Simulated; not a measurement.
CuI2:

```
I Cu
1.0
     5.20038    0.00000    0.00000
     0.00000    5.20038    0.00000
     0.00000    0.00000    4.54417
I Cu
2 1
Direct
  0.50000 0.00000 0.00000
  0.00000 0.50000 0.00000
  0.00000 0.00000 0.00000
```

The cell comes from a database or a generator and needn't be the stable form of this composition.

```yaml
Program: an electronic-structure code
Task: single point
Functional: PBE
Potentials_or_basis: built-in PAW
Cutoff: "420 eV (not typed: the program's choice for these potentials)"
k_mesh: 5 × 5 × 6
Occupations: fermi-dirac, width 0.05 eV
Spin: no spin polarisation
```

On this cell: pressure 0.8 GPa; largest force under 0.003 eV/Å; band gap on the k mesh none (metal or under the smearing width).

The same run follows on a disturbed copy (atoms moved at random, drawn with an rms of 0.05 Å):

```
CELL_PARAMETERS angstrom
5.20038 0.00000 0.00000
0.00000 5.20038 0.00000
0.00000 0.00000 4.54417
ATOMIC_POSITIONS crystal
I 0.49915 0.00650 0.00474
I 0.00996 0.50845 0.99807
Cu 0.99781 0.99558 0.00287
```

What changes?

The energy (extrapolated to zero smearing) moves by +3.8 meV/atom; pressure 0.9 GPa; largest force 0.386 eV/Å; band gap on the k mesh none (metal or under the smearing width).

Forces on the atoms (eV/Å):
```
I    0.025  0.060 -0.001
I   -0.007 -0.386 -0.003
Cu  -0.018  0.327  0.004
```

Stress tensor (GPa, compression positive):
```
 0.99 -0.05  0.00
-0.05  1.18  0.01
 0.00  0.01  0.49
```

Caveats: an odd number of electrons without spin polarisation forces a metal; a magnetic or distorted state may lie lower; the run has no spin polarisation; semilocal functionals often make such compounds metallic where correlation or magnetic order opens a gap, which also shifts bond lengths; this functional lacks dispersion, which binds the layers, so the pressure and a relaxed spacing across them are unreliable (some runs).

Timing: of two timed runs behind this (PBE single point; inputs of 3 atoms), the shorter needed 2.6 s of wall time and the longer 11 s, on 2 threads of Intel Xeon at 2.7 GHz. Launch command: `dft run input.yaml --threads 2 --pin off --max-ram 5120MiB --backend cpu --events-out ev --progress --plain --runs-dir out`. The hosts were shared, so the times are rough. The program was a development build.
